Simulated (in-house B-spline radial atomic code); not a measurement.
**Fm¹⁵⁺: excited configurations**

Aim: the energies of several excited configurations of Fm¹⁵⁺ above a reference configuration, each from its own self-consistent run.

The numbers are computed with in-house B-spline radial atomic code version 1 (Dirac-Hartree-Fock, average of configuration, Fermi nucleus, basis-set limit), except any that are marked as measured or tabulated.

**1. The atom as given**

| Quantity | Value |
| --- | --- |
| element | fermium (Z = 100) |
| charge | +15 |
| electrons | 85 |
| configuration | [Xe] 4f14 5d10 5f5 6s2 |
| Hamiltonian | Dirac-Coulomb |
| nucleus | Fermi, rms radius 5.885 fm |

The outer shells:

[Xe] 4f14 5d10 5f5 6s2
```
[Xe] core
4f [↑↓][↑↓][↑↓][↑↓][↑↓][↑↓][↑↓]
5d [↑↓][↑↓][↑↓][↑↓][↑↓]
5f [↑ ][↑ ][↑ ][↑ ][↑ ][  ][  ]
6s [↑↓]
```

The boxes draw the filling by Hund's rule, which heavy ions in jj coupling don't follow; these runs average over all states of the configuration.

The run's settings:

```ini
Z = 100
electrons = 85.0
configuration = [Xe] 4f14 5d10 5f5 6s2
hamiltonian = dirac
method = hf
spin_polarised = False
nucleus = fermi
rms_radius = 5.885171946257791
mass_number = 257
atomic_mass = 257.095105419
speed_of_light = 137.035999084
```

From the earlier run of the reference: total energy -34798.142567 hartree. Levels, eight at most:

| orbital | occupation | energy (eV) | <r> (bohr) |
| --- | --- | --- | --- |
| 5s1/2 | 2 | -759.63 | 0.5664 |
| 5p1/2 | 2 | -673.80 | 0.5830 |
| 5p3/2 | 4 | -572.89 | 0.6547 |
| 5d3/2 | 4 | -442.90 | 0.7011 |
| 5d5/2 | 6 | -427.08 | 0.7242 |
| 6s1/2 | 2 | -312.58 | 1.093 |
| 5f5/2 | 2.14286 | -282.15 | 0.8438 |
| 5f7/2 | 2.85714 | -279.39 | 0.8557 |

**2. Run with [Xe] 4f13 5d10 5f5 6s2 9g1**

Settings: those of step 1 with these lines changed.

```diff
@@ -2,3 +2,3 @@
 electrons = 85.0
-configuration = [Xe] 4f14 5d10 5f5 6s2
+configuration = [Xe] 4f13 5d10 5f5 6s2 9g1
 hamiltonian = dirac
```

The program writes no log. Results of the run, from its result record (rounded, main fields):

```text
status: converged
iterations: 9
energy [hartree]: {"total": -34767.3238185, "kinetic": 44742.362114, "nuclear": -90733.2586137, "coulomb": 11749.8283681, "exact_exchange": -526.255686997}
breit [hartree]: {"gaunt": 57.19092, "retardation": -5.962235, "frequency_dependence": -1.507209}
qed [hartree]: {"self_energy": 49.24337, "uehling": -14.08897, "wichmann_kroll": 0.8182597}
recoil [hartree]: 0.04031804
total_with_corrections [hartree]: -34681.589375
orbitals [hartree, bohr; first row names the columns]:
  - ["name", "occ", "eps", "<r>"]
  - ["1s1/2", 2.0, -5269.1897, 0.012005]
  - ["2s1/2", 2.0, -1034.7478, 0.049465]
  - ["2p1/2", 2.0, -1000.3648, 0.039568]
  - ["2p3/2", 4.0, -785.34096, 0.050916]
  - ["3s1/2", 2.0, -281.05214, 0.12927]
  - ["3p1/2", 2.0, -265.30133, 0.12089]
  - ["3p3/2", 4.0, -214.21291, 0.14107]
  - ["3d3/2", 4.0, -189.93159, 0.12121]
  - ["3d5/2", 6.0, -180.18735, 0.12702]
  - ["4s1/2", 2.0, -85.878752, 0.27812]
  - ["4p1/2", 2.0, -78.529938, 0.27518]
  - ["4p3/2", 4.0, -64.376794, 0.31216]
  - ["4d3/2", 4.0, -52.849595, 0.30557]
  - ["4d5/2", 6.0, -50.313296, 0.31625]
  - ["5s1/2", 2.0, -29.150033, 0.56137]
  - ["5p1/2", 2.0, -25.970719, 0.57705]
  - ["5p3/2", 4.0, -22.158877, 0.64693]
  - ["4f5/2", 5.5714, -35.244318, 0.29821]
  - ["4f7/2", 7.4286, -34.545598, 0.30323]
  - ["5d3/2", 4.0, -17.325896, 0.68961]
  - ["5d5/2", 6.0, -16.719736, 0.71191]
  - ["5f5/2", 2.1429, -11.289217, 0.81709]
  - ["5f7/2", 2.8571, -11.177885, 0.82833]
  - ["6s1/2", 2.0, -12.204364, 1.072]
  - ["9g7/2", 0.44444, -1.7501887, 6.1894]
  - ["9g9/2", 0.55556, -1.7490117, 6.1947]
sum_r [bohr^k]: {"-1": 907.6283, "1": 36.45472, "2": 62.49903}
energy_minus_base [hartree]: 30.8187481
energy_minus_base_with_corrections [hartree]: 30.8259518
```

It took 4.7 s on 1 thread, shared host.

energy_minus_base is the energy less that of the reference run.

**3. [Xe] 4f14 5d9 5f5 6s2 6p1**

Settings: those of step 2 with these lines changed.

```diff
@@ -2,3 +2,3 @@
 electrons = 85.0
-configuration = [Xe] 4f13 5d10 5f5 6s2 9g1
+configuration = [Xe] 4f14 5d9 5f5 6s2 6p1
 hamiltonian = dirac
```

Main fields:

```text
status: converged
iterations: 9
energy [hartree]: {"total": -34792.1779039, "kinetic": 44764.6579499, "nuclear": -90890.0120516, "coulomb": 11862.1626698, "exact_exchange": -528.986472}
breit [hartree]: {"gaunt": 57.19125, "retardation": -5.960498, "frequency_dependence": -1.506881}
qed [hartree]: {"self_energy": 49.23663, "uehling": -14.08754, "wichmann_kroll": 0.8181836}
recoil [hartree]: 0.04030586
total_with_corrections [hartree]: -34706.4464546
orbitals [hartree, bohr; first row names the columns]:
  - ["name", "occ", "eps", "<r>"]
  - ["1s1/2", 2.0, -5267.6055, 0.012005]
  - ["2s1/2", 2.0, -1033.1011, 0.049463]
  - ["2p1/2", 2.0, -998.73753, 0.039566]
  - ["2p3/2", 4.0, -783.69001, 0.050912]
  - ["3s1/2", 2.0, -279.31161, 0.12928]
  - ["3p1/2", 2.0, -263.56964, 0.1209]
  - ["3p3/2", 4.0, -212.48751, 0.1411]
  - ["3d3/2", 4.0, -188.21052, 0.12124]
  - ["3d5/2", 6.0, -178.46434, 0.12706]
  - ["4s1/2", 2.0, -84.417148, 0.27877]
  - ["4p1/2", 2.0, -77.072591, 0.27591]
  - ["4p3/2", 4.0, -63.019728, 0.31321]
  - ["4d3/2", 4.0, -51.492254, 0.30728]
  - ["4d5/2", 6.0, -48.981293, 0.31814]
  - ["5s1/2", 2.0, -28.227982, 0.56476]
  - ["5p1/2", 2.0, -25.051782, 0.58102]
  - ["5p3/2", 4.0, -21.310821, 0.65215]
  - ["4f5/2", 6.0, -33.79555, 0.30071]
  - ["4f7/2", 8.0, -33.106894, 0.30586]
  - ["5d3/2", 3.6, -16.553861, 0.69722]
  - ["5d5/2", 5.4, -15.964992, 0.71973]
  - ["5f5/2", 2.1429, -10.57883, 0.83437]
  - ["5f7/2", 2.8571, -10.472097, 0.8458]
  - ["6s1/2", 2.0, -11.686805, 1.0858]
  - ["6p1/2", 0.33333, -10.603041, 1.1417]
  - ["6p3/2", 0.66667, -9.5465707, 1.2609]
sum_r [bohr^k]: {"-1": 909.1958, "1": 31.36309, "2": 20.5929}
energy_minus_base [hartree]: 5.96466282
energy_minus_base_with_corrections [hartree]: 5.96887212
```

Wall time 2.3 s (1 thread, shared host).

**4. Configuration [Xe] 4f14 5d10 5f4 6s2 7d1**

Settings: those of step 3 with these lines changed.

```diff
@@ -2,3 +2,3 @@
 electrons = 85.0
-configuration = [Xe] 4f14 5d9 5f5 6s2 6p1
+configuration = [Xe] 4f14 5d10 5f4 6s2 7d1
 hamiltonian = dirac
```

Main fields:

```text
status: converged
iterations: 9
energy [hartree]: {"total": -34792.7368865, "kinetic": 44764.2640044, "nuclear": -90872.0376693, "coulomb": 11845.045024, "exact_exchange": -530.008245666}
breit [hartree]: {"gaunt": 57.19501, "retardation": -5.961205, "frequency_dependence": -1.506205}
qed [hartree]: {"self_energy": 49.23459, "uehling": -14.08712, "wichmann_kroll": 0.8181529}
recoil [hartree]: 0.04031005
total_with_corrections [hartree]: -34707.0033482
orbitals [hartree, bohr; first row names the columns]:
  - ["name", "occ", "eps", "<r>"]
  - ["1s1/2", 2.0, -5267.7728, 0.012005]
  - ["2s1/2", 2.0, -1033.2645, 0.049464]
  - ["2p1/2", 2.0, -998.89737, 0.039567]
  - ["2p3/2", 4.0, -783.85451, 0.050914]
  - ["3s1/2", 2.0, -279.51783, 0.12929]
  - ["3p1/2", 2.0, -263.77089, 0.12091]
  - ["3p3/2", 4.0, -212.69442, 0.14111]
  - ["3d3/2", 4.0, -188.41337, 0.12125]
  - ["3d5/2", 6.0, -178.66939, 0.12706]
  - ["4s1/2", 2.0, -84.633231, 0.27877]
  - ["4p1/2", 2.0, -77.288761, 0.27591]
  - ["4p3/2", 4.0, -63.23426, 0.31323]
  - ["4d3/2", 4.0, -51.715248, 0.30693]
  - ["4d5/2", 6.0, -49.20435, 0.31776]
  - ["5s1/2", 2.0, -28.479558, 0.56528]
  - ["5p1/2", 2.0, -25.316387, 0.5816]
  - ["5p3/2", 4.0, -21.583677, 0.6524]
  - ["4f5/2", 6.0, -34.010227, 0.30078]
  - ["4f7/2", 8.0, -33.321638, 0.30592]
  - ["5d3/2", 4.0, -16.777375, 0.69718]
  - ["5d5/2", 6.0, -16.188713, 0.71981]
  - ["5f5/2", 1.7143, -10.844253, 0.83174]
  - ["5f7/2", 2.2857, -10.73917, 0.84304]
  - ["6s1/2", 2.0, -11.860389, 1.0804]
  - ["7d3/2", 0.4, -4.9052668, 2.3177]
  - ["7d5/2", 0.6, -4.8285469, 2.3562]
sum_r [bohr^k]: {"-1": 909.0161, "1": 32.33191, "2": 24.73646}
energy_minus_base [hartree]: 5.40568016
energy_minus_base_with_corrections [hartree]: 5.41197858
```

Wall time 2.4 s (1 thread, shared host).

**5. [Xe] 4f14 5d10 5f4 6s2 9d1**

Settings: those of step 4 with these lines changed.

```diff
@@ -2,3 +2,3 @@
 electrons = 85.0
-configuration = [Xe] 4f14 5d10 5f4 6s2 7d1
+configuration = [Xe] 4f14 5d10 5f4 6s2 9d1
 hamiltonian = dirac
```

Main fields:

```text
status: converged
iterations: 9
energy [hartree]: {"total": -34790.3683506, "kinetic": 44761.9223647, "nuclear": -90848.023433, "coulomb": 11825.6834874, "exact_exchange": -529.950769677}
breit [hartree]: {"gaunt": 57.19376, "retardation": -5.960974, "frequency_dependence": -1.506213}
qed [hartree]: {"self_energy": 49.23483, "uehling": -14.0872, "wichmann_kroll": 0.8181572}
recoil [hartree]: 0.04030673
total_with_corrections [hartree]: -34704.6356793
orbitals [hartree, bohr; first row names the columns]:
  - ["name", "occ", "eps", "<r>"]
  - ["1s1/2", 2.0, -5268.014, 0.012005]
  - ["2s1/2", 2.0, -1033.5051, 0.049464]
  - ["2p1/2", 2.0, -999.13823, 0.039567]
  - ["2p3/2", 4.0, -784.09494, 0.050914]
  - ["3s1/2", 2.0, -279.75447, 0.12929]
  - ["3p1/2", 2.0, -264.00783, 0.12091]
  - ["3p3/2", 4.0, -212.93057, 0.14111]
  - ["3d3/2", 4.0, -188.65023, 0.12124]
  - ["3d5/2", 6.0, -178.90601, 0.12706]
  - ["4s1/2", 2.0, -84.865463, 0.27876]
  - ["4p1/2", 2.0, -77.520911, 0.2759]
  - ["4p3/2", 4.0, -63.465569, 0.31322]
  - ["4d3/2", 4.0, -51.946372, 0.30692]
  - ["4d5/2", 6.0, -49.435206, 0.31775]
  - ["5s1/2", 2.0, -28.703297, 0.56519]
  - ["5p1/2", 2.0, -25.539369, 0.5815]
  - ["5p3/2", 4.0, -21.804775, 0.65223]
  - ["4f5/2", 6.0, -34.241863, 0.30075]
  - ["4f7/2", 8.0, -33.553154, 0.3059]
  - ["5d3/2", 4.0, -16.996644, 0.69688]
  - ["5d5/2", 6.0, -16.407286, 0.71946]
  - ["5f5/2", 1.7143, -11.059676, 0.83054]
  - ["5f7/2", 2.2857, -10.95421, 0.84179]
  - ["6s1/2", 2.0, -12.063423, 1.0791]
  - ["9d3/2", 0.4, -2.5065932, 4.6411]
  - ["9d5/2", 0.6, -2.4790175, 4.6942]
sum_r [bohr^k]: {"-1": 908.7759, "1": 34.65149, "2": 42.96087}
energy_minus_base [hartree]: 7.77421611
energy_minus_base_with_corrections [hartree]: 7.77964742
```

It took 2.4 s on 1 thread, shared host.

**6. Configuration [Xe] 4f13 5d10 5f5 6s2 7f1**

Settings: those of step 5 with these lines changed.

```diff
@@ -2,3 +2,3 @@
 electrons = 85.0
-configuration = [Xe] 4f14 5d10 5f4 6s2 9d1
+configuration = [Xe] 4f13 5d10 5f5 6s2 7f1
 hamiltonian = dirac
```

Main fields:

```text
status: converged
iterations: 9
energy [hartree]: {"total": -34769.4826864, "kinetic": 44744.4420919, "nuclear": -90755.9345387, "coulomb": 11768.3069269, "exact_exchange": -526.297166469}
breit [hartree]: {"gaunt": 57.19118, "retardation": -5.962307, "frequency_dependence": -1.507187}
qed [hartree]: {"self_energy": 49.2431, "uehling": -14.08891, "wichmann_kroll": 0.8182561}
recoil [hartree]: 0.04032101
total_with_corrections [hartree]: -34683.7482347
orbitals [hartree, bohr; first row names the columns]:
  - ["name", "occ", "eps", "<r>"]
  - ["1s1/2", 2.0, -5268.9621, 0.012005]
  - ["2s1/2", 2.0, -1034.5185, 0.049465]
  - ["2p1/2", 2.0, -1000.1359, 0.039568]
  - ["2p3/2", 4.0, -785.11164, 0.050916]
  - ["3s1/2", 2.0, -280.8232, 0.12927]
  - ["3p1/2", 2.0, -265.07231, 0.12089]
  - ["3p3/2", 4.0, -213.98472, 0.14108]
  - ["3d3/2", 4.0, -189.70285, 0.12121]
  - ["3d5/2", 6.0, -179.95877, 0.12702]
  - ["4s1/2", 2.0, -85.65738, 0.27813]
  - ["4p1/2", 2.0, -78.308486, 0.27519]
  - ["4p3/2", 4.0, -64.156947, 0.31217]
  - ["4d3/2", 4.0, -52.629399, 0.30559]
  - ["4d5/2", 6.0, -50.093509, 0.31628]
  - ["5s1/2", 2.0, -28.937826, 0.56144]
  - ["5p1/2", 2.0, -25.759049, 0.57714]
  - ["5p3/2", 4.0, -21.948711, 0.64705]
  - ["4f5/2", 5.5714, -35.023707, 0.29824]
  - ["4f7/2", 7.4286, -34.325201, 0.30326]
  - ["5d3/2", 4.0, -17.116846, 0.68981]
  - ["5d5/2", 6.0, -16.511116, 0.71214]
  - ["5f5/2", 2.1429, -11.083403, 0.81745]
  - ["5f7/2", 2.8571, -10.972352, 0.8287]
  - ["6s1/2", 2.0, -12.005404, 1.073]
  - ["7f5/2", 0.42857, -3.9202075, 2.7315]
  - ["7f7/2", 0.57143, -3.9002799, 2.7471]
sum_r [bohr^k]: {"-1": 907.8551, "1": 33.01039, "2": 27.37258}
energy_minus_base [hartree]: 28.6598803
energy_minus_base_with_corrections [hartree]: 28.6670921
```

Wall time 2.4 s (1 thread, shared host).

**7. Energies above the reference**

| net move | configuration | energy above the reference (eV) | with Breit, QED, recoil (eV) | largest <r> (bohr) |
| --- | --- | --- | --- | --- |
| 5f → 7d | [Xe] 4f14 5d10 5f4 6s2 7d1 | 147.10 | 147.27 | 2.36 |
| 5d → 6p | [Xe] 4f14 5d9 5f5 6s2 6p1 | 162.31 | 162.42 | 1.26 |
| 5f → 9d | [Xe] 4f14 5d10 5f4 6s2 9d1 | 211.55 | 211.69 | 4.69 |
| 4f → 7f | [Xe] 4f13 5d10 5f5 6s2 7f1 | 779.88 | 780.07 | 2.75 |
| 4f → 9g | [Xe] 4f13 5d10 5f5 6s2 9g1 | 838.62 | 838.82 | 6.19 |

Quantum defects of the promoted electron, δ = n − ζ/√(−2ε) with ζ = 16 and ε its orbital energy in hartree:

| promotion | δ |
| --- | --- |
| 5f → 7d | 1.868 |
| 5f → 9d | 1.830 |
| 4f → 7f | 1.278 |
| 4f → 9g | 0.447 |

**Reading.** The energies run from 147.10 eV (5f → 7d) to 838.62 eV (4f → 9g). 2 of them lie more than 2 % above the ionisation threshold that Koopmans' theorem gives (279.39 eV), where such states can decay by emitting an electron. Two partly filled shells share a symmetry and can mix in the average, which may lower the energy, for: 4f → 7f; 4f → 9g. These are averages over configurations, without correlation, not spectroscopic levels.
